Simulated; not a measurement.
**GdAg: response to a displaced atom**

Aim: deform GdAg (atom 2 (Ag) moved by (0.120, 0.000, 0.000) Å) and compute stress, forces and field gradients with LAPW, PAW and all-electron datasets made for the crystal.

Method: DFT PBE, scalar-relativistic.

### 1 The system as given

It takes space group Pm-3m (No. 221, cubic). Conventional cell: a = 3.660 Å, b = 3.660 Å, c = 3.660 Å, α = 90.00°, β = 90.00°, γ = 90.00°. Gd (site symmetry m-3m) has 8 Ag at 3.17 Å as nearest neighbours. Ag (site symmetry m-3m) has 8 Gd at 3.17 Å as nearest neighbours.

As a file:

```
CELL_PARAMETERS angstrom
3.66000 0.00000 0.00000
0.00000 3.66000 0.00000
0.00000 0.00000 3.66000
ATOMIC_POSITIONS crystal
Gd 0.50000 0.50000 0.50000
Ag 0.00000 0.00000 0.00000
```

Atoms are numbered in the order of the input: Gd1, Ag2.

### 2 The deformed structure

Space group Pm-3m before, P4mm after.

### 3 Full-potential LAPW

Contents of input.yaml:

```yaml
crystal:
  lattice:
    - [3.66, 0.0, 0.0]
    - [0.0, 3.66, 0.0]
    - [0.0, 0.0, 3.66]
  atoms:
    - { symbol: Gd, position: [0.5, 0.5, 0.5], spin: 7.0 }
    - { symbol: Ag, position: [0.0327868852, 0.0, 0.0] }
magnetization:
  spin_polarized: true
kpoints:
  mp_grid: { grid: [10, 10, 10] }
scf:
  occupations: { method: fermi_dirac, width: 0.03 }
hamiltonian:
  xc: pbe
  pseudopotentials: { kind: all_electron, lapw: { basis_error: 0.0005 } }
output:
  forces: true
  stress: true
  eigenvalues: true
```

Log, shortened:

```text
LAPW: plane waves up to 7.762 Å⁻¹, error target 5.0e-4 eV per atom; small_component_spin mean_spin; Ag in spheres of 1.520 Å, 19 of its electrons in bands, Dirac shells []; Gd in spheres of 1.582 Å, 34 of its electrons in bands, Dirac shells []
[...]
Pseudopotentials: kind: all_electron
Pseudopotential: Gd, LAPW, valence charge 34, Koelling and Harmon's equation, gaussian nucleus
Pseudopotential: Ag, LAPW, valence charge 19, Koelling and Harmon's equation, gaussian nucleus
Functional definition: PBE
[...]
Crystal: 2 atoms, lattice volume = 49.028 Å³
Basis set: ecut = 229.554593154557 eV, 389 PW (Γ), exchange–correlation at level 2
Bands: 36, of which v1, the nominal top of the filled ones, is band 27 counted from 1 (26 counted from 0)
Symmetry: 8 space group operations
Space group: P4mm (ITA 99), of the structure as read, at distance tolerance 3.7e-5 Å
Magnetic group: BNS 99.163 (UNI 823), of the structure as read, at distance tolerance 3.7e-5 Å
k-points: 126 of 1000 (time reversal used)
[...]
Starting moments: Σ|m| = 7 μB on 1 of 2 sites
[...]
SCF iter   1: F=—  HF=-451350.725541 eV  |F-HF|=—  |Δ(HF+E_count)|=         —  Δρ=1.17e-2 (↑1.17e-2 ↓1.10e-2)  dr2=2.72e-1  dr2_m=6.40e-3  M=7.292 μB ∫|m|=7.298 μB  β_m=0.30  ethr=5.13e-4  ⟨swp⟩=2.6  Hψ=56065  notcnv=0
[...]
spin=Collinear: Kerker preconditioning applied to the charge; magnetization (m = ρ↑ − ρ↓) channel mixes plain (no charge-response kernel on spin).
[...]
the basis was enlarged: its passes take 447.0 KiB over the memory plan, 2 of 2 planned eigensolver slots
[...]
SCF iter  14: F=-451350.186344 eV  HF=-451350.186344 eV  |F-HF|=6.64e-9  |Δ(HF+E_count)|=   6.64e-9  Δρ=1.06e-6 (↑7.89e-7 ↓1.06e-6)  dr2=3.51e-10  dr2_m=3.39e-10  M=7.129 μB ∫|m|=7.138 μB  ethr=6.30e-12 (applied; sched 4.93e-12)  ⟨swp⟩=2.7  Hψ=26718  notcnv=0
[...]
SCF converged after 14 iterations
Magnetization: 7.1286 μB (30.0643 up, 22.9357 down)
Absolute magnetization: 7.1376 μB (∫|ρ↑−ρ↓|)
Spin contamination: 0.0120 ħ² per cell (⟨S²⟩ above its minimum at these occupations)
Per-site moments (μB) at R_I (Å): [(7.017260284407389, 1.5815182041416298), (0.017329149770468177, 1.5204005107539749)]
Free energy (F): -451350.186344 eV
[...]
E sigma→0 (E₀):  -451350.183252 eV
Entropy (-TS):   -0.006184 eV (-3.092 meV/atom)
Fermi energy:    16.403339 eV
[...]
--- Forces (eV/Å), atoms counted from 1 ---
  atom   1  Gd     0.31671646     0.00000000     0.00000000
  atom   2  Ag    -0.31671722    -0.00000000     0.00000000
[...]
--- Stress (GPa, compression-positive) ---
        1.466715       0.000000       0.000000
        0.000000       1.646349       0.000000
        0.000000       0.000000       1.646349
  P = ⅓ Tr σ = 1.5865 GPa (15.865 kbar)
--- Band table (eV; the first three rows and the last of 252) ---
[...]
```

It took 3.3 min on 1 thread, shared host.

Read from it: pressure 1.59 GPa; no gap; largest force 0.317 eV/Å; spin moments Gd1 7.02, Ag2 0.02 μB.

### 4 PAW on the default files

Edit input.yaml of step 3 so:

```diff
@@ -16,3 +16,3 @@
   xc: pbe
-  pseudopotentials: { kind: all_electron, lapw: { basis_error: 0.0005 } }
+  pseudopotentials: { kind: paw }
 output:
@@ -21 +21,2 @@
   eigenvalues: true
+  efg: { contact_densities: true }
```

Log:

```text
Ag, Gd: output.efg is read without spin–orbit coupling, which moves field gradients at and beside such atoms by some per cent and up to a factor of two; PAW files take it under magnetization.noncollinear and magnetization.spin_orbit
Engine: dft
Pseudopotentials: kind: paw
Pseudopotential: Gd, paw, valence charge 18, recommended cutoff 420 eV (normal)
Pseudopotential: Ag, paw, valence charge 19, recommended cutoff 420 eV (normal)
Functional definition: PBE
  parameter kappa = 0.804
  parameter beta = 0.06672455060314922
  exchange = pbe_x(kappa = kappa, mu = beta*pi^2/3)
  correlation = pbe_c(beta = beta)
Crystal: 2 atoms, lattice volume = 49.028 Å³
Basis set: ecut = 420 eV, 949 PW (Γ), exchange–correlation on 50×50×50 points (8 copies of the dense FFT grid, shifted against one another)
Bands: 27, of which v1, the nominal top of the filled ones, is band 19 counted from 1 (18 counted from 0)
Symmetry: 8 space group operations
Space group: P4mm (ITA 99), of the structure as read, at distance tolerance 3.7e-5 Å
Magnetic group: BNS 99.163 (UNI 823), of the structure as read, at distance tolerance 3.7e-5 Å
k-points: 126 of 1000 (time reversal used)
Non-local potential: Gd, projectors of the file, l = 0: 3, l = 1: 2, l = 2: 2, l = 3: 3
Non-local potential: Ag, projectors of the file, l = 0: 3, l = 1: 2, l = 2: 2, l = 3: 1
PAW form: soft (Blöchl's): semilocal exchange-correlation on the pseudo side does not see the compensation charge
PAW one-centre angular grid: Gd, 590 points (default); XC on 64 Gauss nodes
PAW one-centre angular grid: Ag, 590 points (default); XC on 64 Gauss nodes
Initial density: superposition of atomic densities (chi_scale 0.1, normalization cell)
Starting moments: Σ|m| = 7 μB on 1 of 2 sites
Initial wavefunctions: pseudopotential atomic-orbital guess
Functional: x = pbe(κ = 0.804, μ = 0.2195149727645171), c = pbe(β = 0.06672455060314922)
SCF iter   1: F=—  HF=-16923.911453 eV  |F-HF|=—  |Δ(HF+E_count)|=         —  Δρ=4.27e-2 (↑3.80e-2 ↓4.27e-2)  dr2=3.34e0  dr2_m=8.86e-2  M=7.044 μB ∫|m|=7.049 μB  β_m=0.30  ethr=3.10e-3  ⟨swp⟩=5.0  Hψ=24435  notcnv=0
Mixer restart at iter 1: flushing history
preconditioner: auto → Kerker (q_TF=auto, 2.603 Å⁻¹)  [metal: Δε(μ)=0.028 eV  Ē_g=9.618 eV  σ=0.030 eV  W_gap=0.22  n_scr=18 (ndim 8)  ℏωp=27.6 eV  f_vac=0.000  D(μ)=2.76/eV (n_scr^D=26)]
spin=Collinear: Kerker preconditioning applied to the charge; magnetization (m = ρ↑ − ρ↓) channel mixes plain (no charge-response kernel on spin).
SCF iter   2: F=—  HF=-16923.400112 eV  |F-HF|=—  |Δ(HF+E_count)|=   5.11e-1  Δρ=2.42e-2 (↑1.69e-2 ↓2.42e-2)  dr2=6.88e-1  dr2_m=6.20e-2  M=7.031 μB ∫|m|=7.036 μB  β_m=0.43  ethr=3.10e-3  ⟨swp⟩=2.1  Hψ=13087  notcnv=0  defer=78
SCF iter   3: F=—  HF=-16923.337357 eV  |F-HF|=—  |Δ(HF+E_count)|=   6.28e-2  Δρ=1.36e-2 (↑6.96e-3 ↓1.36e-2)  dr2=1.12e-1  dr2_m=2.71e-2  M=7.047 μB ∫|m|=7.053 μB  β_m=0.71  ethr=1.86e-3  ⟨swp⟩=2.0  Hψ=11506  notcnv=0  defer=109
SCF iter   4: F=—  HF=-16923.387002 eV  |F-HF|=—  |Δ(HF+E_count)|=   4.96e-2  Δρ=4.10e-3 (↑3.67e-3 ↓4.10e-3)  dr2=4.84e-2  dr2_m=1.94e-4  M=7.108 μB ∫|m|=7.116 μB  β_m=0.64  ethr=3.02e-4  ⟨swp⟩=2.8  Hψ=15065  notcnv=0  defer=109
SCF iter   5: F=—  HF=-16923.379264 eV  |F-HF|=—  |Δ(HF+E_count)|=   7.74e-3  Δρ=1.98e-3 (↑1.58e-3 ↓1.98e-3)  dr2=1.08e-2  dr2_m=1.33e-4  M=7.113 μB ∫|m|=7.121 μB  β_m=0.78  ethr=1.31e-4  ⟨swp⟩=3.1  Hψ=12502  notcnv=0  defer=109
SCF iter   6: F=—  HF=-16923.377027 eV  |F-HF|=—  |Δ(HF+E_count)|=   2.24e-3  Δρ=7.00e-4 (↑6.54e-4 ↓7.00e-4)  dr2=7.47e-4  dr2_m=1.29e-5  M=7.132 μB ∫|m|=7.140 μB  β_m=0.89  ethr=2.91e-5  ⟨swp⟩=2.2  Hψ=12754  notcnv=0  defer=109
SCF iter   7: F=—  HF=-16923.377082 eV  |F-HF|=—  |Δ(HF+E_count)|=   5.54e-5  Δρ=3.38e-4 (↑2.08e-4 ↓3.38e-4)  dr2=9.63e-5  dr2_m=1.06e-5  M=7.133 μB ∫|m|=7.141 μB  β_m=0.95  ethr=2.02e-6  ⟨swp⟩=2.5  Hψ=11313  notcnv=0  defer=105
SCF iter   8: F=—  HF=-16923.377142 eV  |F-HF|=—  |Δ(HF+E_count)|=   5.98e-5  Δρ=6.17e-5 (↑6.11e-5 ↓6.17e-5)  dr2=8.48e-6  dr2_m=2.08e-8  M=7.132 μB ∫|m|=7.139 μB  β_m=0.97  ethr=2.60e-7  ⟨swp⟩=2.0  Hψ=10694  notcnv=0  defer=105
SCF iter   9: F=—  HF=-16923.377141 eV  |F-HF|=—  |Δ(HF+E_count)|=   6.87e-7  Δρ=9.67e-6 (↑9.30e-6 ↓9.67e-6)  dr2=1.93e-7  dr2_m=4.91e-9  M=7.133 μB ∫|m|=7.140 μB  β_m=0.99  ethr=2.29e-8  ⟨swp⟩=2.5  Hψ=10909  notcnv=0  defer=105
iter 10 met the thresholds in force, and the SCF goes on: an eigenvalue changes by 1.36 meV, over its tolerance of 0.50 meV (output.eigenvalues, Limitations)
SCF iter  10: F=-16923.377141 eV  HF=-16923.377141 eV  |F-HF|=3.96e-8  |Δ(HF+E_count)|=   5.62e-8  Δρ=1.11e-5 (↑2.21e-6 ↓1.11e-5)  dr2=5.00e-8  dr2_m=1.70e-8  M=7.133 μB ∫|m|=7.140 μB  β_m=0.99  ethr=2.70e-10  ⟨swp⟩=5.8  Hψ=28884  notcnv=0
iter 11 met the thresholds in force, and the SCF goes on: an eigenvalue changes by 0.56 meV, over its tolerance of 0.50 meV (output.eigenvalues, Limitations)
SCF iter  11: F=-16923.377141 eV  HF=-16923.377141 eV  |F-HF|=7.19e-9  |Δ(HF+E_count)|=  4.37e-10  Δρ=4.31e-6 (↑5.13e-7 ↓4.31e-6)  dr2=9.02e-9  dr2_m=2.05e-9  M=7.133 μB ∫|m|=7.140 μB  β_m=1.00  ethr=1.35e-10  ⟨swp⟩=2.1  Hψ=18755  notcnv=0
Mixer restart at iter 11: flushing history
SCF iter  12: F=-16923.377141 eV  HF=-16923.377141 eV  |F-HF|=4.73e-10  |Δ(HF+E_count)|=  6.00e-10  Δρ=6.61e-7 (↑6.61e-7 ↓4.05e-7)  dr2=3.83e-10  dr2_m=6.98e-11  M=7.133 μB ∫|m|=7.140 μB  ethr=2.44e-11  ⟨swp⟩=1.8  Hψ=18439  notcnv=0
SCF 1 converged in 12 iterations: F = -16923.377141 eV  dr2 = 3.83e-10
SCF converged after 12 iterations
an eigenvalue changed by more than its tolerance at an iteration that met the thresholds in force, so the SCF went on 2 times, its first undamped step at iteration 11: the last check found none over its tolerance
Magnetization: 7.1328 μB (22.0664 up, 14.9336 down)
Absolute magnetization: 7.1416 μB (∫|ρ↑−ρ↓|, with the PAW one-centre terms)
Spin contamination: 0.0122 ħ² per cell (⟨S²⟩ above its minimum at these occupations)
Per-site moments (μB) at R_I (Å): [(6.966690695729565, 1.279541488961091), (0.010767492565305256, 1.279541488961091)]
Free energy (F): -16923.377141 eV
Harris-Foulkes:  -16923.377141 eV  (|F-HF|=4.73e-10)
Internal energy: -16923.370869 eV  (E = F + TS)
E sigma→0 (E₀):  -16923.374005 eV
Entropy (-TS):   -0.006272 eV (-3.136 meV/atom)
Fermi energy:    14.560523 eV
--- Per-component energies (eV) ---
  E_band       = -288.755090
  E_kinetic    = 927.930045
  E_local      = -4521.794391  (includes V_loc(G=0)·N_el)
  E_nonlocal   = 370.414238
  E_hartree    = 1968.936039
  E_xc         = -417.956287
  E_vxc        = -487.595794  (∫ρ·V_xc dr)
  E_paw        = -10351.602610  (= ΣΔE_a)
  E_vpaw       = -515.581416  (= ΣTr[D̂ρ^β])
  E_aug_tail   = 0.000305  (compensation charges beyond the density's cutoff)
  E_ewald      = -4899.298208
  E_smearing   = -0.006272  (= −TS)
  E_closure    = 0.000000  (closes the sum)
  Σ components = -16923.377141   (vs F -16923.377141, Δ=0.00e0)
--- Forces (eV/Å), atoms counted from 1 ---
  atom   1  Gd     0.31658747     0.00000000     0.00000000
  atom   2  Ag    -0.31658878     0.00000000     0.00000000
  max |Σ_I F_I| component: 1.32e-6 eV/Å
--- Stress (GPa, compression-positive) ---
        1.458431       0.000000       0.000000
        0.000000       1.638358       0.000000
        0.000000       0.000000       1.638358
  P = ⅓ Tr σ = 1.5784 GPa (15.784 kbar)
--- PAW observables at the nuclei: V_zz in 10²¹ V/m², potentials from the cell's mean, atoms counted from 1 ---
  atom   1  Gd V_zz =    +0.163332   η = 0.0000   by run symmetry: allowed
            electrostatic potential = -11778.657880 V   contact ρ = 3982689.346851 e/Å³   contact ρ_s (e/Å³): all electrons +9.054483, valence +79.877049
  atom   2  Ag V_zz =    -0.115565   η = 0.0000   by run symmetry: allowed
            electrostatic potential = -7480.196279 V   contact ρ = 948467.327999 e/Å³   contact ρ_s (e/Å³): all electrons -2.588180, valence -2.579662
--- Band table (eV; the first three rows and the last of 252) ---
  k-point 0 ↑: bands = ["-77.9071", "-41.3575", "-41.3575", "-41.3537", "-30.7923", "-8.0831", "-8.0826", "-8.0826", "8.2729", "9.1147", "9.1375", "9.8060", "9.8105", "9.8105", "9.8583", "9.8583", "9.8599", "9.8611", "9.9370", "9.9370", "9.9525", "14.7649", "14.8204", "18.7346", "18.7346", "18.7620", "20.5125"]
  k-point 1 ↑: bands = ["-77.9071", "-41.3579", "-41.3575", "-41.3537", "-30.7906", "-8.1169", "-8.0807", "-8.0802", "8.4317", "9.1403", "9.1821", "9.7286", "9.7644", "9.8013", "9.8545", "9.8612", "9.8656", "9.8717", "9.9472", "9.9824", "10.0293", "14.7422", "14.8393", "18.1609", "18.1696", "18.7166", "19.9475"]
  k-point 2 ↑: bands = ["-77.9071", "-41.3589", "-41.3574", "-41.3536", "-30.7861", "-8.2053", "-8.0743", "-8.0740", "8.8804", "9.1686", "9.3456", "9.6511", "9.6847", "9.7257", "9.8423", "9.8741", "9.8741", "9.9123", "10.0214", "10.0474", "10.1213", "14.6611", "14.7549", "17.2699", "17.3012", "18.6616", "19.1117"]
  k-point 125 ↓: bands = ["-77.9004", "-41.3553", "-41.3553", "-41.3515", "-27.6590", "-6.1288", "-6.1288", "-6.1273", "9.6376", "9.6418", "9.6418", "10.3236", "10.3281", "13.3397", "13.3621", "13.3621", "14.5291", "14.9874", "14.9878", "14.9878", "15.0759", "15.0759", "15.0760", "17.2659", "21.3046", "21.3049", "21.5775"]
```

Wall time 58 s (1 thread, shared host).

Result: pressure 1.58 GPa; no gap; largest force 0.317 eV/Å; spin moments Gd1 6.97, Ag2 0.01 μB.

[end of part 1 of 2]
